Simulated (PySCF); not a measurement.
# From one method to the next for KNa, part 2 of 3

PySCF 2.14.0; each run moves one setting of the base script, with the edits that it forces. The steps go on from the part before.

## Step 7: Geometry optimisation

Run 5 changes step after the SCF: polarizability → optimize.

Contents of input.py:

```python
from pyscf import gto, dft
from pyscf.geomopt.geometric_solver import optimize

mol = gto.M(
    atom='K 0 0 0; Na 0 0 4.048',
    basis='sbkjc',
    ecp={'K': 'sbkjc', 'Na': 'sbkjc'},
    charge=0,
    spin=0,
    verbose=4,
)
mf = dft.UKS(mol, xc='wb97x')
mf = mf.density_fit(auxbasis='def2-universal-jkfit')
mf.kernel()
g = mf.nuc_grad_method()
g.grid_response = True
mol_eq = optimize(g.as_scanner(), maxsteps=30)
print('optimised geometry (angstrom)')
print(mol_eq.tostring('raw'))
print('orbital energies (hartree):', [e[max(0, n-3):n+3].round(4) for e, n in zip(mf.mo_energy, mol.nelec)])
```

Launch:

```bash
> OMP_NUM_THREADS=1 python input.py
```

Standard output:

```text
PySCF version 2.14.0

[INPUT] verbose = 4
[INPUT] num. atoms = 2
[INPUT] num. electrons = 2
[INPUT] charge = 0
[INPUT] spin (= nelec alpha-beta = 2S) = 0
[INPUT] symmetry False subgroup None
[INPUT] Mole.unit = angstrom
[INPUT] Symbol           X                Y                Z      unit          X                Y                Z       unit  Magmom
[INPUT]  1 K      0.000000000000   0.000000000000   0.000000000000 AA    0.000000000000   0.000000000000   0.000000000000 Bohr   0.0
[INPUT]  2 Na     0.000000000000   0.000000000000   4.048000000000 AA    0.000000000000   0.000000000000   7.649611352239 Bohr   0.0

nuclear repulsion = 0.130725595583004
number of shells = 8
number of NR pGTOs = 32
number of NR cGTOs = 16
basis = sbkjc
ecp = {'K': 'sbkjc', 'Na': 'sbkjc'}

******** <class 'pyscf.df.df_jk.DFUKS'> ********
method = DFUKS
initial guess = minao
damping factor = 0
level_shift factor = 0
DIIS = <class 'pyscf.scf.diis.CDIIS'>
diis_start_cycle = 1
diis_space = 8
diis_damp = 0
SCF conv_tol = 1e-09
SCF conv_tol_grad = None
SCF max_cycles = 50
direct_scf = False
number electrons alpha = 1  beta = 1
XC library pyscf.dft.libxc version 7.0.0
    S. Lehtola, C. Steigemann, M. J.T. Oliveira, and M. A.L. Marques.,  SoftwareX 7, 1–5 (2018)
XC functionals = wb97x
    J.-D. Chai and M. Head-Gordon.,  J. Chem. Phys. 128, 084106 (2008)
radial grids:
    Treutler-Ahlrichs [JCP 102, 346 (1995); DOI:10.1063/1.469408] (M4) radial grids

becke partition: Becke, JCP 88, 2547 (1988); DOI:10.1063/1.454033
pruning grids: <function nwchem_prune>
grids dens level: 3
symmetrized grids: False
atomic radii adjust function: <function treutler_atomic_radii_adjust>
small_rho_cutoff = 0
Set gradient conv threshold to 3.16228e-05
tot grids = 38144
******** <class 'pyscf.df.df.DF'> ********
auxbasis = def2-universal-jkfit
Create RSH-DF object <pyscf.df.df.DF object> for omega=0.3
******** <class 'pyscf.df.df.DF'> ********
auxbasis = auxmol.basis = def2-universal-jkfit
init E= -0.26033478535301
[... the frontier-level lines of each cycle are left out ...]
cycle= 1 E= -0.343205781147893  delta_E= -0.0829  |g|= 0.0106  |ddm|= 0.986
cycle= 2 E= -0.343852259906191  delta_E= -0.000646  |g|= 0.00335  |ddm|= 0.174
cycle= 3 E= -0.343939834416162  delta_E= -8.76e-05  |g|= 0.000692  |ddm|= 0.108
cycle= 4 E= -0.343944929602724  delta_E= -5.1e-06  |g|= 0.000108  |ddm|= 0.0334
cycle= 5 E= -0.343945021989945  delta_E= -9.24e-08  |g|= 7.39e-06  |ddm|= 0.00244
cycle= 6 E= -0.343945022340955  delta_E= -3.51e-10  |g|= 1.71e-06  |ddm|= 0.000195
Extra cycle  E= -0.343945022366989  delta_E= -2.6e-11  |g|= 7.84e-07  |ddm|= 1.34e-05
converged SCF energy = -0.343945022366989  <S^2> = 4.4408921e-16  2S+1 = 1
Create scanner for <class 'pyscf.df.grad.uks.Gradients'>
Create scanner for <class 'pyscf.df.df_jk.DFUKS'>
input.py

Current date and time:

#|     Arguments passed to driver run_optimizer():      |#
logIni                    <dir>
maxiter                   30
----------------------------------------------------------
Custom engine selected.
Bonds will be generated from interatomic distances less than 1.20 times sum of covalent radii
Creating artificial bond to isolated atom: 1-2
Creating artificial bond to isolated atom: 2-1
6 internal coordinates being used (instead of 6 Cartesians)
Internal coordinate system (atoms numbered from 1):
Distance 1-2
Translation-X 1-2
Translation-Y 1-2
Translation-Z 1-2
Rotation-A 1-2
Rotation-B 1-2
Rotation-C 1-2
> ===== Optimization Info: ====
> Job type: Energy minimization
> Maximum number of optimization cycles: 30
> Initial / maximum trust radius (Angstrom): 0.100 / 0.300
> Convergence Criteria:
> Will converge when all 5 criteria are reached:
>  |Delta-E| < 1.00e-06
>  RMS-Grad  < 3.00e-04
>  Max-Grad  < 4.50e-04
>  RMS-Disp  < 1.20e-03
>  Max-Disp  < 1.80e-03
> === End Optimization Info ===

Geometry optimization cycle 1
Cartesian coordinates (Angstrom)
 Atom        New coordinates             dX        dY        dZ
   K   0.000000   0.000000   0.000000    0.000000  0.000000  0.000000
  Na   0.000000   0.000000   4.048000    0.000000  0.000000  0.000000

WARN: Mole.unit (angstrom) is changed to Bohr

New geometry
   1 K      0.000000000000   0.000000000000   0.000000000000 AA    0.000000000000   0.000000000000   0.000000000000 Bohr
   2 Na     0.000000000000   0.000000000000   4.048000000000 AA    0.000000000000   0.000000000000   7.649611352239 Bohr

******** <class 'pyscf.scf.hf.DFUKS_Scanner'> ********
method = DFUKS_Scanner
initial guess = minao
damping factor = 0
level_shift factor = 0
DIIS = <class 'pyscf.scf.diis.CDIIS'>
diis_start_cycle = 1
diis_space = 8
diis_damp = 0
SCF conv_tol = 1e-09
SCF conv_tol_grad = None
SCF max_cycles = 50
direct_scf = False
number electrons alpha = 1  beta = 1
XC library pyscf.dft.libxc version 7.0.0
    S. Lehtola, C. Steigemann, M. J.T. Oliveira, and M. A.L. Marques.,  SoftwareX 7, 1–5 (2018)
XC functionals = wb97x
    J.-D. Chai and M. Head-Gordon.,  J. Chem. Phys. 128, 084106 (2008)
radial grids:
    Treutler-Ahlrichs [JCP 102, 346 (1995); DOI:10.1063/1.469408] (M4) radial grids

becke partition: Becke, JCP 88, 2547 (1988); DOI:10.1063/1.454033
pruning grids: <function nwchem_prune>
grids dens level: 3
symmetrized grids: False
atomic radii adjust function: <function treutler_atomic_radii_adjust>
small_rho_cutoff = 0
Set gradient conv threshold to 3.16228e-05
tot grids = 38144
******** <class 'pyscf.df.df.DF'> ********
auxbasis = def2-universal-jkfit
Create RSH-DF object <pyscf.df.df.DF object> for omega=0.3
******** <class 'pyscf.df.df.DF'> ********
auxbasis = auxmol.basis = def2-universal-jkfit
init E= -0.343945022366989
cycle= 1 E= -0.34394502237227  delta_E= -5.28e-12  |g|= 3.75e-07  |ddm|= 6.29e-06
Extra cycle  E= -0.343945022373445  delta_E= -1.18e-12  |g|= 1.83e-07  |ddm|= 4.05e-06
converged SCF energy = -0.343945022373445  <S^2> = -4.4408921e-16  2S+1 = 1

******** <class 'pyscf.grad.rhf.Gradients_Scanner'> for <class 'pyscf.scf.hf.DFUKS_Scanner'> ********
unit = Eh/Bohr
grid_response = True
--------------- DFUKS_Scanner gradients ---------------
         x                y                z
0 K     0.0000000000     0.0000000000    -0.0039302182
1 Na    -0.0000000000    -0.0000000000     0.0039302182
----------------------------------------------
cycle 1: E = -0.343945022373  dE = -0.343945  norm(grad) = 0.00555817
Step    0 : Gradient = 3.930e-03/3.930e-03 (rms/max) Energy = -0.3439450224
Hessian Eigenvalues: 5.00000e-02 5.00000e-02 5.00000e-02 ... 5.00000e-02 5.00000e-02 1.00000e-01

Geometry optimization cycle 2
Cartesian coordinates (Angstrom)
 Atom        New coordinates             dX        dY        dZ
   K  -0.000000  -0.000000   0.010399   -0.000000 -0.000000  0.010399
  Na   0.000000   0.000000   4.037601    0.000000  0.000000 -0.010399
New geometry
   1 K     -0.000000000000  -0.000000000000   0.010398909627 AA   -0.000000000000  -0.000000000000   0.019651091188 Bohr
   2 Na     0.000000000000   0.000000000000   4.037601090373 AA    0.000000000000   0.000000000000   7.629960261051 Bohr

******** <class 'pyscf.scf.hf.DFUKS_Scanner'> ********
method = DFUKS_Scanner
initial guess = minao
damping factor = 0
level_shift factor = 0
DIIS = <class 'pyscf.scf.diis.CDIIS'>
diis_start_cycle = 1
diis_space = 8
diis_damp = 0
SCF conv_tol = 1e-09
SCF conv_tol_grad = None
SCF max_cycles = 50
direct_scf = False
number electrons alpha = 1  beta = 1
XC library pyscf.dft.libxc version 7.0.0
    S. Lehtola, C. Steigemann, M. J.T. Oliveira, and M. A.L. Marques.,  SoftwareX 7, 1–5 (2018)
XC functionals = wb97x
    J.-D. Chai and M. Head-Gordon.,  J. Chem. Phys. 128, 084106 (2008)
radial grids:
    Treutler-Ahlrichs [JCP 102, 346 (1995); DOI:10.1063/1.469408] (M4) radial grids

becke partition: Becke, JCP 88, 2547 (1988); DOI:10.1063/1.454033
pruning grids: <function nwchem_prune>
grids dens level: 3
symmetrized grids: False
atomic radii adjust function: <function treutler_atomic_radii_adjust>
small_rho_cutoff = 0
Set gradient conv threshold to 3.16228e-05
tot grids = 38144
******** <class 'pyscf.df.df.DF'> ********
auxbasis = def2-universal-jkfit
Create RSH-DF object <pyscf.df.df.DF object> for omega=0.3
******** <class 'pyscf.df.df.DF'> ********
auxbasis = auxmol.basis = def2-universal-jkfit
init E= -0.34496490644753
cycle= 1 E= -0.344095741325974  delta_E= 0.000869  |g|= 0.000273  |ddm|= 0.0239
cycle= 2 E= -0.344095951286409  delta_E= -2.1e-07  |g|= 7.29e-05  |ddm|= 0.00349
cycle= 3 E= -0.344095983731157  delta_E= -3.24e-08  |g|= 1.78e-05  |ddm|= 0.000874
cycle= 4 E= -0.344095987204694  delta_E= -3.47e-09  |g|= 2.26e-06  |ddm|= 0.000832
cycle= 5 E= -0.34409598724467  delta_E= -4e-11  |g|= 1.64e-07  |ddm|= 8.53e-05
Extra cycle  E= -0.344095987244874  delta_E= -2.04e-13  |g|= 7.49e-08  |ddm|= 3.25e-06
converged SCF energy = -0.344095987244874  <S^2> = 0  2S+1 = 1

******** <class 'pyscf.grad.rhf.Gradients_Scanner'> for <class 'pyscf.scf.hf.DFUKS_Scanner'> ********
unit = Eh/Bohr
grid_response = True
--------------- DFUKS_Scanner gradients ---------------
         x                y                z
0 K    -0.0000000000    -0.0000000000    -0.0037498620
1 Na     0.0000000000     0.0000000000     0.0037498620
----------------------------------------------
cycle 2: E = -0.344095987245  dE = -0.000150965  norm(grad) = 0.00530311
Step    1 : Displace = 1.040e-02/1.040e-02 (rms/max) Trust = 1.000e-01 (=) Grad = 3.750e-03/3.750e-03 (rms/max) E (change) = -0.3440959872 (-1.510e-04) Quality = 1.955
Hessian Eigenvalues: 4.58896e-03 5.00000e-02 5.00000e-02 ... 5.00000e-02 5.00000e-02 5.00000e-02

Geometry optimization cycle 3
Cartesian coordinates (Angstrom)
 Atom        New coordinates             dX        dY        dZ
   K   0.000000   0.000000   0.151820    0.000000  0.000000  0.141421
  Na  -0.000000  -0.000000   3.896180   -0.000000 -0.000000 -0.141421
New geometry
[... 4 lines left out ...]
method = DFUKS_Scanner
initial guess = minao
damping factor = 0
level_shift factor = 0
DIIS = <class 'pyscf.scf.diis.CDIIS'>
diis_start_cycle = 1
diis_space = 8
diis_damp = 0
SCF conv_tol = 1e-09
SCF conv_tol_grad = None
SCF max_cycles = 50
direct_scf = False
number electrons alpha = 1  beta = 1
XC library pyscf.dft.libxc version 7.0.0
    S. Lehtola, C. Steigemann, M. J.T. Oliveira, and M. A.L. Marques.,  SoftwareX 7, 1–5 (2018)
XC functionals = wb97x
    J.-D. Chai and M. Head-Gordon.,  J. Chem. Phys. 128, 084106 (2008)
radial grids:
    Treutler-Ahlrichs [JCP 102, 346 (1995); DOI:10.1063/1.469408] (M4) radial grids

becke partition: Becke, JCP 88, 2547 (1988); DOI:10.1063/1.454033
pruning grids: <function nwchem_prune>
grids dens level: 3
symmetrized grids: False
atomic radii adjust function: <function treutler_atomic_radii_adjust>
small_rho_cutoff = 0
Set gradient conv threshold to 3.16228e-05
tot grids = 38144
******** <class 'pyscf.df.df.DF'> ********
auxbasis = def2-universal-jkfit
Create RSH-DF object <pyscf.df.df.DF object> for omega=0.3
******** <class 'pyscf.df.df.DF'> ********
auxbasis = auxmol.basis = def2-universal-jkfit
init E= -0.356829118138255
cycle= 1 E= -0.345271361095871  delta_E= 0.0116  |g|= 0.00392  |ddm|= 0.392
cycle= 2 E= -0.345314800420493  delta_E= -4.34e-05  |g|= 0.00107  |ddm|= 0.056
cycle= 3 E= -0.345322057958031  delta_E= -7.26e-06  |g|= 0.000275  |ddm|= 0.0145
cycle= 4 E= -0.345322880226646  delta_E= -8.22e-07  |g|= 3.19e-05  |ddm|= 0.0138
cycle= 5 E= -0.345322887698967  delta_E= -7.47e-09  |g|= 1.44e-06  |ddm|= 0.0011
cycle= 6 E= -0.345322887719045  delta_E= -2.01e-11  |g|= 2.37e-07  |ddm|= 3.31e-05
Extra cycle  E= -0.345322887719449  delta_E= -4.04e-13  |g|= 1.12e-07  |ddm|= 3.48e-06
converged SCF energy = -0.345322887719449  <S^2> = 2.6645353e-15  2S+1 = 1

******** <class 'pyscf.grad.rhf.Gradients_Scanner'> for <class 'pyscf.scf.hf.DFUKS_Scanner'> ********
unit = Eh/Bohr
grid_response = True
--------------- DFUKS_Scanner gradients ---------------
         x                y                z
0 K    -0.0000000000     0.0000000000    -0.0006124323
1 Na     0.0000000000    -0.0000000000     0.0006124323
----------------------------------------------
cycle 3: E = -0.345322887719  dE = -0.0012269  norm(grad) = 0.00086611
Step    2 : Displace = 1.414e-01/1.414e-01 (rms/max) Trust = 1.414e-01 (+) Grad = 6.124e-04/6.124e-04 (rms/max) E (change) = -0.3453228877 (-1.227e-03) Quality = 0.910
Hessian Eigenvalues: 5.86989e-03 5.00000e-02 5.00000e-02 ... 5.00000e-02 5.00000e-02 5.00000e-02

Geometry optimization cycle 4
Cartesian coordinates (Angstrom)
 Atom        New coordinates             dX        dY        dZ
   K   0.000000   0.000000   0.179426    0.000000 -0.000000  0.027606
  Na  -0.000000  -0.000000   3.868574   -0.000000  0.000000 -0.027606
New geometry
   1 K      0.000000000000   0.000000000000   0.179425988745 AA    0.000000000000   0.000000000000   0.339065978356 Bohr
   2 Na    -0.000000000000  -0.000000000000   3.868574011255 AA   -0.000000000000  -0.000000000000   7.310545373883 Bohr

******** <class 'pyscf.scf.hf.DFUKS_Scanner'> ********
method = DFUKS_Scanner
initial guess = minao
damping factor = 0
level_shift factor = 0
DIIS = <class 'pyscf.scf.diis.CDIIS'>
diis_start_cycle = 1
diis_space = 8
diis_damp = 0
SCF conv_tol = 1e-09
SCF conv_tol_grad = None
SCF max_cycles = 50
direct_scf = False
number electrons alpha = 1  beta = 1
XC library pyscf.dft.libxc version 7.0.0
    S. Lehtola, C. Steigemann, M. J.T. Oliveira, and M. A.L. Marques.,  SoftwareX 7, 1–5 (2018)
XC functionals = wb97x
    J.-D. Chai and M. Head-Gordon.,  J. Chem. Phys. 128, 084106 (2008)
radial grids:
    Treutler-Ahlrichs [JCP 102, 346 (1995); DOI:10.1063/1.469408] (M4) radial grids

becke partition: Becke, JCP 88, 2547 (1988); DOI:10.1063/1.454033
pruning grids: <function nwchem_prune>
grids dens level: 3
symmetrized grids: False
atomic radii adjust function: <function treutler_atomic_radii_adjust>
small_rho_cutoff = 0
Set gradient conv threshold to 3.16228e-05
tot grids = 38144
******** <class 'pyscf.df.df.DF'> ********
auxbasis = def2-universal-jkfit
Create RSH-DF object <pyscf.df.df.DF object> for omega=0.3
******** <class 'pyscf.df.df.DF'> ********
auxbasis = auxmol.basis = def2-universal-jkfit
init E= -0.34770758705879
cycle= 1 E= -0.345343774774459  delta_E= 0.00236  |g|= 0.000844  |ddm|= 0.0929
cycle= 2 E= -0.345345931573926  delta_E= -2.16e-06  |g|= 0.000245  |ddm|= 0.0126
cycle= 3 E= -0.345346343892101  delta_E= -4.12e-07  |g|= 6.54e-05  |ddm|= 0.00317
cycle= 4 E= -0.345346391056772  delta_E= -4.72e-08  |g|= 6.22e-06  |ddm|= 0.00305
cycle= 5 E= -0.345346391312198  delta_E= -2.55e-10  |g|= 2.63e-07  |ddm|= 0.000217
Extra cycle  E= -0.345346391312675  delta_E= -4.77e-13  |g|= 1.01e-07  |ddm|= 6.04e-06
converged SCF energy = -0.345346391312675  <S^2> = 8.8817842e-16  2S+1 = 1

******** <class 'pyscf.grad.rhf.Gradients_Scanner'> for <class 'pyscf.scf.hf.DFUKS_Scanner'> ********
unit = Eh/Bohr
grid_response = True
--------------- DFUKS_Scanner gradients ---------------
         x                y                z
0 K    -0.0000000000    -0.0000000000     0.0001711300
1 Na     0.0000000000     0.0000000000    -0.0001711300
----------------------------------------------
cycle 4: E = -0.345346391313  dE = -2.35036e-05  norm(grad) = 0.000242014
Step    3 : Displace = 2.761e-02/2.761e-02 (rms/max) Trust = 2.000e-01 (+) Grad = 1.711e-04/1.711e-04 (rms/max) E (change) = -0.3453463913 (-2.350e-05) Quality = 0.736
Hessian Eigenvalues: 7.51010e-03 5.00000e-02 5.00000e-02 ... 5.00000e-02 5.00000e-02 5.00000e-02

Geometry optimization cycle 5
Cartesian coordinates (Angstrom)
 Atom        New coordinates             dX        dY        dZ
   K   0.000000   0.000000   0.173397    0.000000  0.000000 -0.006029
  Na  -0.000000  -0.000000   3.874603   -0.000000 -0.000000  0.006029
New geometry
   1 K      0.000000000000   0.000000000000   0.173396898905 AA    0.000000000000   0.000000000000   0.327672649779 Bohr
   2 Na    -0.000000000000  -0.000000000000   3.874603101095 AA   -0.000000000000  -0.000000000000   7.321938702461 Bohr

******** <class 'pyscf.scf.hf.DFUKS_Scanner'> ********
method = DFUKS_Scanner
initial guess = minao
damping factor = 0
level_shift factor = 0
DIIS = <class 'pyscf.scf.diis.CDIIS'>
diis_start_cycle = 1
diis_space = 8
diis_damp = 0
SCF conv_tol = 1e-09
SCF conv_tol_grad = None
SCF max_cycles = 50
direct_scf = False
number electrons alpha = 1  beta = 1
XC library pyscf.dft.libxc version 7.0.0
    S. Lehtola, C. Steigemann, M. J.T. Oliveira, and M. A.L. Marques.,  SoftwareX 7, 1–5 (2018)
XC functionals = wb97x
    J.-D. Chai and M. Head-Gordon.,  J. Chem. Phys. 128, 084106 (2008)
radial grids:
    Treutler-Ahlrichs [JCP 102, 346 (1995); DOI:10.1063/1.469408] (M4) radial grids

becke partition: Becke, JCP 88, 2547 (1988); DOI:10.1063/1.454033
pruning grids: <function nwchem_prune>
grids dens level: 3
symmetrized grids: False
atomic radii adjust function: <function treutler_atomic_radii_adjust>
small_rho_cutoff = 0
Set gradient conv threshold to 3.16228e-05
tot grids = 38144
******** <class 'pyscf.df.df.DF'> ********
auxbasis = def2-universal-jkfit
Create RSH-DF object <pyscf.df.df.DF object> for omega=0.3
******** <class 'pyscf.df.df.DF'> ********
auxbasis = auxmol.basis = def2-universal-jkfit
init E= -0.344825989728844
cycle= 1 E= -0.34534815430029  delta_E= -0.000522  |g|= 0.000187  |ddm|= 0.0208
cycle= 2 E= -0.345348262129752  delta_E= -1.08e-07  |g|= 5.49e-05  |ddm|= 0.00278
cycle= 3 E= -0.34534828311745  delta_E= -2.1e-08  |g|= 1.46e-05  |ddm|= 0.000698
cycle= 4 E= -0.345348285493106  delta_E= -2.38e-09  |g|= 1.36e-06  |ddm|= 0.000671
cycle= 5 E= -0.345348285505248  delta_E= -1.21e-11  |g|= 6.19e-08  |ddm|= 4.91e-05
Extra cycle  E= -0.345348285505273  delta_E= -2.49e-14  |g|= 2.42e-08  |ddm|= 1.68e-06
converged SCF energy = -0.345348285505273  <S^2> = 3.1086245e-15  2S+1 = 1

******** <class 'pyscf.grad.rhf.Gradients_Scanner'> for <class 'pyscf.scf.hf.DFUKS_Scanner'> ********
unit = Eh/Bohr
grid_response = True
--------------- DFUKS_Scanner gradients ---------------
         x                y                z
0 K    -0.0000000000     0.0000000000    -0.0000053577
1 Na     0.0000000000    -0.0000000000     0.0000053577
----------------------------------------------
cycle 5: E = -0.345348285505  dE = -1.89419e-06  norm(grad) = 7.57693e-06
Step    4 : Displace = 6.029e-03/6.029e-03 (rms/max) Trust = 2.000e-01 (=) Grad = 5.358e-06/5.358e-06 (rms/max) E (change) = -0.3453482855 (-1.894e-06) Quality = 0.972
Hessian Eigenvalues: 7.74522e-03 5.00000e-02 5.00000e-02 ... 5.00000e-02 5.00000e-02 5.00000e-02

Geometry optimization cycle 6
Cartesian coordinates (Angstrom)
 Atom        New coordinates             dX        dY        dZ
   K   0.000000   0.000000   0.173580    0.000000 -0.000000  0.000183
  Na  -0.000000  -0.000000   3.874420   -0.000000  0.000000 -0.000183
New geometry
   1 K      0.000000000000   0.000000000000   0.173579926178 AA    0.000000000000   0.000000000000   0.328018521199 Bohr
   2 Na    -0.000000000000  -0.000000000000   3.874420073822 AA   -0.000000000000  -0.000000000000   7.321592831041 Bohr

******** <class 'pyscf.scf.hf.DFUKS_Scanner'> ********
method = DFUKS_Scanner
initial guess = minao
damping factor = 0
level_shift factor = 0
DIIS = <class 'pyscf.scf.diis.CDIIS'>
diis_start_cycle = 1
diis_space = 8
diis_damp = 0
SCF conv_tol = 1e-09
SCF conv_tol_grad = None
SCF max_cycles = 50
direct_scf = False
number electrons alpha = 1  beta = 1
XC library pyscf.dft.libxc version 7.0.0
    S. Lehtola, C. Steigemann, M. J.T. Oliveira, and M. A.L. Marques.,  SoftwareX 7, 1–5 (2018)
XC functionals = wb97x
    J.-D. Chai and M. Head-Gordon.,  J. Chem. Phys. 128, 084106 (2008)
radial grids:
    Treutler-Ahlrichs [JCP 102, 346 (1995); DOI:10.1063/1.469408] (M4) radial grids

becke partition: Becke, JCP 88, 2547 (1988); DOI:10.1063/1.454033
pruning grids: <function nwchem_prune>
grids dens level: 3
symmetrized grids: False
atomic radii adjust function: <function treutler_atomic_radii_adjust>
small_rho_cutoff = 0
Set gradient conv threshold to 3.16228e-05
tot grids = 38144
******** <class 'pyscf.df.df.DF'> ********
auxbasis = def2-universal-jkfit
Create RSH-DF object <pyscf.df.df.DF object> for omega=0.3
******** <class 'pyscf.df.df.DF'> ********
auxbasis = auxmol.basis = def2-universal-jkfit
init E= -0.345364104123817
cycle= 1 E= -0.34534828689484  delta_E= 1.58e-05  |g|= 5.66e-06  |ddm|= 0.000628
cycle= 2 E= -0.34534828699303  delta_E= -9.82e-11  |g|= 1.65e-06  |ddm|= 8.44e-05
Extra cycle  E= -0.345348287009338  delta_E= -1.63e-11  |g|= 7.04e-07  |ddm|= 1.59e-05
converged SCF energy = -0.345348287009338  <S^2> = -1.7763568e-15  2S+1 = 1

******** <class 'pyscf.grad.rhf.Gradients_Scanner'> for <class 'pyscf.scf.hf.DFUKS_Scanner'> ********
unit = Eh/Bohr
grid_response = True
--------------- DFUKS_Scanner gradients ---------------
         x                y                z
0 K    -0.0000000000    -0.0000000000     0.0000000913
1 Na     0.0000000000     0.0000000000    -0.0000000913
----------------------------------------------
cycle 6: E = -0.345348287009  dE = -1.50407e-09  norm(grad) = 1.29087e-07
Step    5 : Displace = 1.830e-04/1.830e-04 (rms/max) Trust = 2.828e-01 (+) Grad = 9.128e-08/9.128e-08 (rms/max) E (change) = -0.3453482870 (-1.504e-09) Quality = 0.812
Hessian Eigenvalues: 7.74522e-03 5.00000e-02 5.00000e-02 ... 5.00000e-02 5.00000e-02 5.00000e-02
Converged! =D

    #| If this code has benefited your research, please support us by citing: |#
    #| Wang, L.-P.; Song, C.C. (2016) "Geometry optimization made simple with |#
    #| translation and rotation coordinates", J. Chem, Phys. 144, 214108.     |#
    #|                                     |#
optimised geometry (angstrom)
K           0.00000000        0.00000000        0.17357993
Na         -0.00000000       -0.00000000        3.87442007
orbital energies (hartree): [array([-0.1506, -0.0097,  0.0148,  0.0148]), array([-0.1506, -0.0097,  0.0148,  0.0148])]
```

Wall time 4.2 s (1 thread of Intel Xeon 6975P-C, shared host).

Result: at the starting geometry E(SCF) = -0.343945 Eh (no change), 6 cycles, optimised bond 3.701 Å in 6 steps; the optimisation lowers the energy by 0.038 eV.

Step by step:

```
step  energy from step 1 (hartree)
   1                      0.000000
   2                     -0.000151
   3                     -0.001378
   4                     -0.001401
   5                     -0.001403
   6                     -0.001403
```

(Part 2 of 3 ends here.)
